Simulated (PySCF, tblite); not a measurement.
**PhSiCl2(SeBu): geometry, infrared bands, NMR shifts and electronic excitations**

Wanted: the infrared bands, NMR shifts and electronic excitations of PhSiCl2(SeBu) (`CCCC[Se][Si](Cl)(Cl)c1ccccc1`), by calculation.

Computed with tblite 0.8.0 and PySCF 2.14.0, with density-fitted response routines of our own, on a single molecule in the gas phase. Atoms count from 0, in the outputs and in this text.

### Step 1. Starting geometry

28 atoms, charge 0, multiplicity 1; geometry from: force field or distance geometry start.

Bonds of the start (Å): C0–C1 1.53, C1–C2 1.54, C2–C3 1.53, C3–Se4 1.97, Se4–Si5 2.28, Si5–Cl6 2.03, Si5–Cl7 2.03, Si5–C8 1.90, C8–C9 1.39, C9–C10 1.38, C10–C11 1.38, C11–C12 1.38, C12–C13 1.37, C13–C8 1.40, C0–H14 1.10, C0–H15 1.08, C0–H16 1.09, C1–H17 1.08, C1–H18 1.08, C2–H19 1.09, C2–H20 1.09, C3–H21 1.08, C3–H22 1.10, C9–H23 1.08, C10–H24 1.08, C11–H25 1.07, C12–H26 1.09, C13–H27 1.08.

### Step 2. Optimising the geometry with GFN2-xTB

What the job is given:

```
{"job": {"kind": "relax", "xc": "GFN2-xTB", "basis": "xTB"}, "charge": 0, "multiplicity": 1}
C     -3.757900    -0.871700     1.315500
C     -3.187600    -0.310700     0.014600
C     -1.673400    -0.575600    -0.070900
C     -1.084000    -0.036000    -1.372500
Se    -1.142900     1.932200    -1.518200
Si     0.413900     2.429900     0.077400
Cl    -0.367300     2.467700     1.953200
Cl     1.123400     4.291200    -0.334800
C      1.820100     1.148800     0.011900
C      1.950600     0.167500     0.989700
C      2.940200    -0.795200     0.880800
C      3.805200    -0.789900    -0.196300
C      3.678900     0.189700    -1.163700
C      2.696600     1.145700    -1.074200
H     -4.838500    -0.667800     1.368500
H     -3.610600    -1.942600     1.387800
H     -3.292200    -0.400800     2.181700
H     -3.360700     0.756500    -0.023900
H     -3.685500    -0.768500    -0.825500
H     -1.485200    -1.646500    -0.028100
H     -1.184400    -0.109600     0.786400
H     -1.639200    -0.407400    -2.227500
H     -0.028300    -0.320900    -1.450900
H      1.280800     0.152500     1.833000
H      3.037500    -1.546300     1.649900
H      4.570400    -1.539800    -0.272900
H      4.360900     0.203000    -2.016000
H      2.596200     1.904200    -1.832600
```

Launch:

```console
$ OMP_NUM_THREADS=2 python probes_run.py task.json out
```

This one command runs all jobs of the session in turn.

**Question.** This job is followed by: GFN2-xTB harmonic vibrations, gas phase; PBE0-D3(BJ)/def2-SVP geometry optimisation, gas phase; GIAO PBE0/pcSseg-1 NMR shielding, non-relativistic, gas phase; TDDFT CAM-B3LYP/def2-SVPD, vertical, gas phase, core orbitals frozen in the response; GIAO mPW1PW91/pcSseg-1 NMR shielding, non-relativistic, gas phase. Predict these results of the whole session: strongest single infrared mode (GFN2-xTB); zero-point energy (GFN2-xTB); point group; rotational constants (main isotopes); ¹³C shifts against TMS (PBE0/pcSseg-1, means over atoms taken as alike); ¹H shifts against TMS (PBE0/pcSseg-1, means over atoms taken as alike); ⁷⁷Se shifts against Me2Se (PBE0/pcSseg-1); ²⁹Si shifts against TMS (PBE0/pcSseg-1); ³⁵Cl shifts against HCl (PBE0/pcSseg-1, means over atoms taken as alike); potential on the surface of density 0.002 e/bohr³, 1st and 99th percentile; lowest singlet (CAM-B3LYP/def2-SVPD); brightest single state of those computed; lowest triplet; range of the shift of Cl6 (with its like atoms).

**Answer**, as computed:

```
                                                                  quantity                                                   value
                                 strongest single infrared mode (GFN2-xTB)                                    484 cm⁻¹, 113 km/mol
                                              zero-point energy (GFN2-xTB)                                          133.9 kcal/mol
                                                               point group                                                      C1
                                      rotational constants (main isotopes)                                    0.42, 0.31, 0.27 GHz
   ¹³C shifts against TMS (PBE0/pcSseg-1, means over atoms taken as alike)  141.0, 138.0, 137.3, 134.1, 34.7, 34.7, 22.9, 15.4 ppm
    ¹H shifts against TMS (PBE0/pcSseg-1, means over atoms taken as alike)            8.09, 7.64, 7.63, 2.17, 1.49, 0.96, 0.94 ppm
                                 ⁷⁷Se shifts against Me2Se (PBE0/pcSseg-1)                                                 -55 ppm
                                   ²⁹Si shifts against TMS (PBE0/pcSseg-1)                                                50.2 ppm
  ³⁵Cl shifts against HCl (PBE0/pcSseg-1, means over atoms taken as alike)                                                 123 ppm
                                  measured, and computed on the same scale                      Si5 δ 8.1, 50.2; Se4 δ -9, -55 ppm
potential on the surface of density 0.002 e/bohr³, 1st and 99th percentile                                      -0.65 V and 1.06 V
                                      lowest singlet (CAM-B3LYP/def2-SVPD)                             4.92 eV (252 nm), f = 0.007
                                  brightest single state of those computed                            state 10, 6.79 eV, f = 0.577
                                                            lowest triplet                                                 3.98 eV
                           range of the shift of Cl6 (with its like atoms)                                          119 to 123 ppm
```

The optimisation took 66 steps and gained 0.034 eV; among the close pairs (by a distance rule), C1–C2 changed most, from 1.540 to 1.525 Å (GFN2-xTB). No mode is imaginary among the 78: a minimum at this level. The strongest single mode, at 484 cm⁻¹, moves mainly Si5. GFN2-xTB is a fitted tight-binding method: band positions and strengths are rough. Its intensities can rank the bands wrongly. The start of the PBE0/def2-SVP relaxation was shaken at random by about 0.01 Å, so part of the energy gained, and of the first lengths quoted, undoes that. The optimisation took 13 steps and gained 0.293 eV; among the close pairs (by a distance rule), C0–H15 changed most, from 1.047 to 1.102 Å (PBE0/def2-SVP). No frequency check was run at this level, so the end point may be a saddle. At PBE0/pcSseg-1: The widest tensor belongs to Se4: span 677 ppm, with a paramagnetic part of -1179 ppm. The one measured ²⁹Si shift is missed by +42.1 ppm (computed less measured, unscaled). The one measured ⁷⁷Se shift is missed by -46 ppm (computed less measured, unscaled). Vibration, temperature and solvent are missing from the calculation, and it holds one conformer, so part of the miss against the measured shifts is not the functional's. NICS(1)zz of -28 ppm above the planar ring from C8 marks a diatropic (aromatic) ring current. At PBE0/pcSseg-1, counted by nearest atom on the grid, the HOMO lies on Se4 74 %, the LUMO on C8, C11 about 18 % each; Si5 11 %. The lowest singlet, at 4.92 eV, is HOMO→LUMO 0.58, HOMO→LUMO+3 0.18 and is weak; of the 10 states computed, the strongest absorption comes from state 10 at 6.79 eV (the last computed, so partners may be missing). The lowest triplet lies 0.94 eV below the lowest singlet (triplets in Tamm-Dancoff, singlets in full TDDFT). Across the 2 runs the shift of Cl6 (with its like atoms) moves most, between 119 (mPW1PW91/pcSseg-1) and 123 ppm (PBE0/pcSseg-1). Most of that comes from the computed reference, not from the atom's own shielding. Spin-orbit coupling is left out, which matters for shieldings and couplings at and beside the heavy atoms. These values are for one conformer; the search (at its own cheap level) found 2 more, at 0.73, 1.22 kcal/mol, and measured spectra average over such forms.

**Sources of the measured values.**

U. Herzog, Habilitationsschrift, TU Bergakademie Freiberg, 2002/2003 reports, for a solution: ²⁹Si shift of Si5 against TMS 8.1 ppm; ⁷⁷Se shift of Se4 against Me2Se -9 ppm.

Wall-clock times with 28 atoms in the input: mPW1PW91/pcSseg-1 NMR shielding in PySCF, 54 s; PBE0/pcSseg-1 NMR shielding in PySCF, 73 s; TDDFT CAM-B3LYP/def2-SVPD in PySCF, 2.5 min; PBE0-D3(BJ)/def2-SVP geometry optimisation in PySCF, 5.7 min. They ran on 2 threads of AMD EPYC 9R45. Each time covers all that its run computed. The hosts were shared, so the times are rough.
